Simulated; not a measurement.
# C₂H₄BrGaO: a spread of methods and bases, part 2 of 2

Gaussian basis; the settings change from run to run. The steps go on from the part before.

## Step 7: B3LYP/aug-pcseg-2

Options: charge -1, multiplicity 2, finite nuclei, D4 dispersion, the search for lower states set to full.

in.yaml reads:

```yaml
crystal:
  periodic: [false, false, false]
  atoms:
    - {symbol: O, position_ang: [-0.010959, -1.359411, 0.897645]}
    - {symbol: C, position_ang: [0.521104, -0.334615, 0.236524]}
    - {symbol: Br, position_ang: [1.584904, 0.868768, 1.255329]}
    - {symbol: C, position_ang: [0.451867, -0.193967, -1.096211]}
    - {symbol: Ga, position_ang: [-1.427890, 1.536995, -0.641812]}
    - {symbol: H, position_ang: [-0.432488, -1.033798, 1.703456]}
    - {symbol: H, position_ang: [1.091138, 0.498029, -1.621948]}
    - {symbol: H, position_ang: [-0.114530, -0.922507, -1.665385]}
    - {symbol: H, position_ang: [-1.574745, 0.894003, 0.915302]}
basis:
  gaussian: {orbitals: aug-pcseg-2, nuclear_model: gaussian}
total_charge: -1
magnetization: {spin_polarized: true, initial_magnetization: 1}
hamiltonian: {xc: {name: B3LYP}, dispersion: d4}
scf: {lower_state_search: full}
```

The run is started by

```
$ dft run in.yaml --threads 4 --pin off --events-out ev --progress --plain --max-ram 10444MiB
```

What it wrote:

```text
Functional definition: B3LYP
  name "B3LYP"
  cite "Stephens, Devlin, Chabalowski & Frisch, J. Phys. Chem. 98, 11623 (1994) doi:10.1021/j100096a001"
  cite "Becke, Phys. Rev. A 38, 3098 (1988) doi:10.1103/PhysRevA.38.3098"
  cite "Lee, Yang & Parr, Phys. Rev. B 37, 785 (1988) doi:10.1103/PhysRevB.37.785"
  cite "Vosko, Wilk & Nusair, Can. J. Phys. 58, 1200 (1980) doi:10.1139/p80-159"
  parameter a0 = 0.2
  parameter ax = 0.72
  parameter ac = 0.81
  exchange = (1 - a0 - ax)*slater_x + ax*b88_x + a0*exact_x
  correlation = (1 - ac)*vwn_rpa_c + ac*lyp_c
1753 factors; their error is unknown
mean field evaluation 1: about -126607.4890 eV, gradient 3.8e1 eV
mean field evaluation 2: about -126581.5863 eV, gradient 7.0e1 eV
mean field evaluation 4: about -126614.4824 eV, gradient 6.0e0 eV
mean field evaluation 8: about -126614.6958 eV, gradient 1.2e-1 eV
mean field evaluation 16: about -126615.1312 eV, gradient 1.1e-2 eV
mean field evaluation 32: about -126607.9194 eV, gradient 3.8e1 eV
mean field evaluation 64: about -126614.8057 eV, gradient 1.9e0 eV
mean field evaluation 96: about -126614.3727 eV, gradient 3.9e0 eV
mean field evaluation 128: about -126615.1311 eV, gradient 3.0e-2 eV
mean field evaluation 160: about -126614.6565 eV, gradient 2.5e0 eV
mean field evaluation 192: about -126615.1312 eV, gradient 2.1e-5 eV
mean field -126615.13122609 eV, -4653.0202497403 hartree, gradient 1.2e-5 eV, S^2 0.751902; 14 other end points of the search recorded, 0 dependent functions left out
reference -126615.13149173 eV, -4653.0202595026 hartree; 46, 45 occupied and 302, 303 virtual orbitals, 1753 factors
Total energy: -126615.63761544 eV, -4653.0388592057 hartree
```

Run time: 2.8 min. Hardware: 4 threads of Intel Xeon Platinum 8488C, shared host; peak memory 3.1 GiB.

⟨S²⟩ 0.752.

## Step 8: RPBE/def2-TZVPP

Set apart from the defaults: atoms shaken by 0.03 Å, density fitting with def2-universal-jkfit, a point charge of 2.00 e beside it, D3(BJ) with three-body dispersion, the search for lower states set to full.

in.yaml reads:

```yaml
crystal:
  periodic: [false, false, false]
  atoms:
    - {symbol: O, position_ang: [0.003932, -1.377941, 0.922853]}
    - {symbol: C, position_ang: [0.521891, -0.338180, 0.160522]}
    - {symbol: Br, position_ang: [1.566250, 0.898388, 1.270423]}
    - {symbol: C, position_ang: [0.431277, -0.204321, -1.128279]}
    - {symbol: Ga, position_ang: [-1.400863, 1.543911, -0.623325]}
    - {symbol: H, position_ang: [-0.387352, -1.077274, 1.702967]}
    - {symbol: H, position_ang: [1.148364, 0.484336, -1.672661]}
    - {symbol: H, position_ang: [-0.096693, -0.943046, -1.712144]}
    - {symbol: H, position_ang: [-1.559736, 0.905588, 0.875245]}
basis:
  gaussian: {orbitals: def2-TZVPP, fitting: {mean_field: def2-universal-jkfit}, point_charges: [{charge: 2.00, position_ang: [5.732, -0.849, -0.702]}]}
hamiltonian: {xc: {name: RPBE}, dispersion: d3bjatm}
scf: {lower_state_search: full}
```

Same command.

What it wrote:

```text
Functional definition: RPBE
  name "RPBE"
  cite "Hammer, Hansen & Nørskov, Phys. Rev. B 59, 7413 (1999) doi:10.1103/PhysRevB.59.7413"
  cite "Perdew, Burke & Ernzerhof, Phys. Rev. Lett. 77, 3865 (1996) doi:10.1103/PhysRevLett.77.3865"
  parameter kappa = 0.804
  parameter beta = 0.06672455060314922
  exchange = rpbe_x(kappa = kappa, mu = beta*pi^2/3)
  correlation = pbe_c(beta = beta)
831 factors; integrals over basis functions are off by at most 1.1e0 eV
mean field evaluation 1: about -126572.1342 eV, gradient 1.1e2 eV
mean field evaluation 2: about -126572.1353 eV, gradient 1.1e2 eV
mean field evaluation 4: about -126596.4518 eV, gradient 5.7e1 eV
mean field evaluation 8: about -126604.4928 eV, gradient 3.2e0 eV
mean field evaluation 16: about -126604.5195 eV, gradient 6.8e-4 eV
mean field evaluation 32: about -126563.9425 eV, gradient 8.0e1 eV
mean field -126604.51951588 eV, -4652.6302765832 hartree, gradient 3.2e-5 eV, S^2 0.000000; 1 other end points of the search recorded, 0 dependent functions left out
reference -126604.51955471 eV, -4652.6302780102 hartree; 45, 45 occupied and 200, 200 virtual orbitals, 831 factors
Total energy: -126605.92404208 eV, -4652.6818919690 hartree
```

Wall time 4 s (4 threads of Intel Xeon Platinum 8488C, shared host); peak memory 0.49 GiB.

## Step 9: B3LYP/x2c-TZVPPall

This run has D3(BJ) dispersion.

in.yaml reads:

```yaml
crystal:
  periodic: [false, false, false]
  atoms:
    - {symbol: O, position_ang: [-0.010959, -1.359411, 0.897645]}
    - {symbol: C, position_ang: [0.521104, -0.334615, 0.236524]}
    - {symbol: Br, position_ang: [1.584904, 0.868768, 1.255329]}
    - {symbol: C, position_ang: [0.451867, -0.193967, -1.096211]}
    - {symbol: Ga, position_ang: [-1.427890, 1.536995, -0.641812]}
    - {symbol: H, position_ang: [-0.432488, -1.033798, 1.703456]}
    - {symbol: H, position_ang: [1.091138, 0.498029, -1.621948]}
    - {symbol: H, position_ang: [-0.114530, -0.922507, -1.665385]}
    - {symbol: H, position_ang: [-1.574745, 0.894003, 0.915302]}
basis:
  gaussian: {orbitals: x2c-TZVPPall}
hamiltonian: {xc: {name: B3LYP}, dispersion: d3bj}
output: {forces: true}
```

Same command.

What it wrote:

```text
Functional definition: B3LYP
  name "B3LYP"
  cite "Stephens, Devlin, Chabalowski & Frisch, J. Phys. Chem. 98, 11623 (1994) doi:10.1021/j100096a001"
  cite "Becke, Phys. Rev. A 38, 3098 (1988) doi:10.1103/PhysRevA.38.3098"
  cite "Lee, Yang & Parr, Phys. Rev. B 37, 785 (1988) doi:10.1103/PhysRevB.37.785"
  cite "Vosko, Wilk & Nusair, Can. J. Phys. 58, 1200 (1980) doi:10.1139/p80-159"
  parameter a0 = 0.2
  parameter ax = 0.72
  parameter ac = 0.81
  exchange = (1 - a0 - ax)*slater_x + ax*b88_x + a0*exact_x
  correlation = (1 - ac)*vwn_rpa_c + ac*lyp_c
1561 factors; their error is unknown
mean field evaluation 1: about -127996.3912 eV, gradient 7.1e1 eV
mean field evaluation 2: about -127971.1758 eV, gradient 1.2e2 eV
mean field evaluation 4: about -128006.2121 eV, gradient 1.5e1 eV
mean field evaluation 8: about -128006.7313 eV, gradient 2.4e-1 eV
mean field evaluation 16: about -128007.0879 eV, gradient 7.6e-3 eV
mean field -128007.08794675 eV, -4704.1737157227 hartree, gradient 1.7e-5 eV, S^2 0.000000; 0 other end points of the search recorded, 0 dependent functions left out
the calculation of the forces begins
reference -128007.08820153 eV, -4704.1737250853 hartree; 45, 45 occupied and 200, 200 virtual orbitals, 1561 factors
Total energy: -128007.58443047 eV, -4704.1919611625 hartree
Relativity: scalar
Atom 0 at    -0.010959    -1.359411     0.897645 Å, force    -0.130261    -0.202350     0.182011 eV/Å
Atom 1 at     0.521104    -0.334615     0.236524 Å, force     0.055534    -0.030109    -0.374023 eV/Å
Atom 2 at     1.584904     0.868768     1.255329 Å, force     0.249835     0.224550     0.236455 eV/Å
Atom 3 at     0.451867    -0.193967    -1.096211 Å, force     0.172266    -0.187327    -0.131513 eV/Å
Atom 4 at    -1.427890     1.536995    -0.641812 Å, force    -0.263679     0.259226    -0.067280 eV/Å
Atom 5 at    -0.432488    -1.033798     1.703456 Å, force    -0.032126    -0.037786     0.013766 eV/Å
Atom 6 at     1.091138     0.498029    -1.621948 Å, force    -0.067930    -0.068990     0.036747 eV/Å
Atom 7 at    -0.114530    -0.922507    -1.665385 Å, force     0.049138     0.068681     0.033364 eV/Å
Atom 8 at    -1.574745     0.894003     0.915302 Å, force    -0.032777    -0.025896     0.070475 eV/Å
Dipole moment:     0.057212    -0.113104    -0.009377 e Å
```

Wall time 4.9 s (4 threads of Intel Xeon Platinum 8488C, shared host); peak memory 0.9 GiB.

Largest force 0.411 eV/Å, dipole 0.61 D.

## Step 10: MP2/6-31G

This run has the search for lower states set to off.

Changes to in.yaml since step 9:

```diff
@@ -13,4 +13,6 @@
 basis:
-  gaussian: {orbitals: x2c-TZVPPall}
-hamiltonian: {xc: {name: B3LYP}, dispersion: d3bj}
+  gaussian: {orbitals: 6-31G}
+hamiltonian: {xc: {name: HF}}
+correlation: {method: mp2}
+scf: {lower_state_search: off}
 output: {forces: true}
```

The command is unchanged.

What it wrote:

```text
Functional definition: HF
  name "HF"
  cite "Fock, Z. Phys. 61, 126 (1930) doi:10.1007/BF01340294"
  parent pbe
  exchange = exact_x
  correlation = 0
these checks for a lower state are left out or cut short: starts, cluster_reference, orbital_swaps, neighbouring_geometries, increment
966 factors; integrals over basis functions are off by at most 4.0e-4 eV
mean field evaluation 1: about -126469.1874 eV, gradient 3.0e1 eV
mean field evaluation 2: about -126469.2514 eV, gradient 3.0e1 eV
mean field evaluation 4: about -126471.7489 eV, gradient 2.8e0 eV
mean field evaluation 8: about -126471.7954 eV, gradient 2.9e-1 eV
mean field -126471.79606120 eV, -4647.7527795868 hartree, gradient 6.1e-6 eV, S^2 0.000000; 0 other end points of the search recorded, 0 dependent functions left out; unrestricted orbitals would lower it
21 core orbitals not correlated: weight in the atoms' cores, before any rotation towards them, 1.000 or more for the frozen orbitals, at most 0.000 for the correlated occupied ones
reference -126471.79606120 eV, -4647.7527795868 hartree; 24, 24 occupied and 48, 48 virtual orbitals, 966 factors
second order -18.78764929 eV of doubles, -0.00000000 eV of singles
the calculation of the forces begins
Total energy: -126490.58371049 eV, -4648.4432129636 hartree
Atom 0 at    -0.010959    -1.359411     0.897645 Å, force    -0.766515    -1.675532     0.628126 eV/Å
Atom 1 at     0.521104    -0.334615     0.236524 Å, force     0.676124     0.972978    -1.043836 eV/Å
Atom 2 at     1.584904     0.868768     1.255329 Å, force     0.921965     0.938740     0.845545 eV/Å
Atom 3 at     0.451867    -0.193967    -1.096211 Å, force    -0.262874     0.037239    -0.936402 eV/Å
Atom 4 at    -1.427890     1.536995    -0.641812 Å, force    -0.088965     0.104591    -0.134175 eV/Å
Atom 5 at    -0.432488    -1.033798     1.703456 Å, force    -0.562232    -0.209946     0.856503 eV/Å
Atom 6 at     1.091138     0.498029    -1.621948 Å, force     0.120210     0.058784    -0.158082 eV/Å
Atom 7 at    -0.114530    -0.922507    -1.665385 Å, force    -0.022986    -0.145682    -0.177415 eV/Å
Atom 8 at    -1.574745     0.894003     0.915302 Å, force    -0.014728    -0.081172     0.119736 eV/Å
Dipole moment:     0.061975    -0.107969     0.072893 e Å
Checks for a lower state left out: starts, cluster_reference, orbital_swaps, neighbouring_geometries, increment
```

Wall time 1.7 s (4 threads of Intel Xeon Platinum 8488C, shared host).

Largest force 1.947 eV/Å, dipole 0.69 D.

## Step 11: All runs side by side

```
              level  charge  multiplicity              geometry  functions  energy (eV)     time
   PBE-QIDH/cc-pVDZ       0             1                scaled        116  -126562.385      5 s
 LC-wPBE/def2-TZVPP       0             1               relaxed        245  -126591.145    2.9 s
      SPW92/cc-pVTZ       0             1                shaken        232  -126399.149    1.2 s
 revPBE/def2-mTZVPP       0             1               relaxed        154  -126598.836    1.2 s
r2SCAN50/def2-mTZVP       0             1               relaxed        146  -126604.561      7 s
  B3LYP/aug-pcseg-2      -1             2               relaxed        348  -126615.638  2.8 min
    RPBE/def2-TZVPP       0             1  shaken, point charge        245  -126605.924      4 s
 B3LYP/x2c-TZVPPall       0             1               relaxed        245  -128007.584    4.9 s
          MP2/6-31G       0             1               relaxed         93  -126490.584    1.7 s
```

## Step 12: Summary of results

The summary covers parts 1 to 2.

```
                                         quantity                       value
                                             runs                           9
                                         quickest        SPW92/cc-pVTZ, 1.2 s
                                          slowest  B3LYP/aug-pcseg-2, 2.8 min
spread of total energies, same state and geometry                   1517.0 eV
                  dipole, same state and geometry              0.61 to 0.87 D
```

What this shows: Run time spans a factor of 140, from SPW92/cc-pVTZ to B3LYP/aug-pcseg-2. The jobs differ in tasks and options as well as level. The totals spread over 1517 eV; they can't be compared across methods or bases. Some of these runs are scalar-relativistic and others not, which shifts the totals of all-electron atoms past neon by eV; core potentials, where a basis has them, take the core out of the total altogether. At the PBE0-D4/def2-TZVP geometry and in the same state, runs without warnings or point charges leave forces up to 1.95 eV/Å (MP2/6-31G), against 4.8 eV/Å where the atoms were moved. At that geometry and state the dipole changes by 43 % between the lowest and highest value.
